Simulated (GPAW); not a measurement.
Crystal: HfMoC2.

```
CELL_PARAMETERS angstrom
3.19142 0.00000 0.00000
0.00000 3.19142 0.00000
0.00000 0.00000 4.48516
ATOMIC_POSITIONS crystal
Hf 0.00000 0.00000 0.00000
Mo 0.50000 0.50000 0.50000
C 0.50000 0.50000 0.00000
C 0.00000 0.00000 0.50000
```

The cell comes from a database or a generator and needn't be the stable form of this composition.

| Item | Value |
| --- | --- |
| Program | GPAW 26.7.0 |
| Task | relaxation of cell and atoms |
| Functional | PBEsol |
| Potentials or basis | PAW data sets generated in the run's folder for this functional |
| Cutoff | 800 eV |
| Basis | pw |
| k mesh | 6 × 6 × 5 |
| Occupations | fermi-dirac, width 0.05 eV |
| Spin | no spin polarisation |

At the start: pressure -7.5 GPa; volume 11.42 Å³/atom.

How do energy, volume and symmetry change on relaxing?

Over 3 steps the energy falls by 6.8 meV/atom and the volume is 11.11 Å³/atom (-2.7 %); space group P4/mmm (No. 123, to 0.05 Å).

Step by step:
```csv
step,energy change (eV),largest force (eV/Å),pressure (GPa),volume (Å³)
1,0.0000,0.0000,-7.54,45.68
2,-0.0106,0.0000,-5.99,45.42
3,-0.0270,0.0000,0.19,44.45
```

Final structure:
```yaml
crystal:
  lattice:
    - [3.16279, 0.00000, 0.00000]
    - [0.00000, 3.16279, 0.00000]
    - [0.00000, 0.00000, 4.44330]
  atoms:
    - { symbol: Hf, position: [0.00000, 0.00000, 0.00000] }
    - { symbol: Mo, position: [0.50000, 0.50000, 0.50000] }
    - { symbol: C, position: [0.50000, 0.50000, 0.00000] }
    - { symbol: C, position: [0.00000, 0.00000, 0.50000] }
```

Caveat: the real-space grid changes only in steps as the cell moves.

The PBEsol cell relaxation behind this (4 atoms in its input) needed 2 min on one thread of Intel Xeon Platinum 8488C (Sapphire Rapids). The host was shared, so the time is rough.
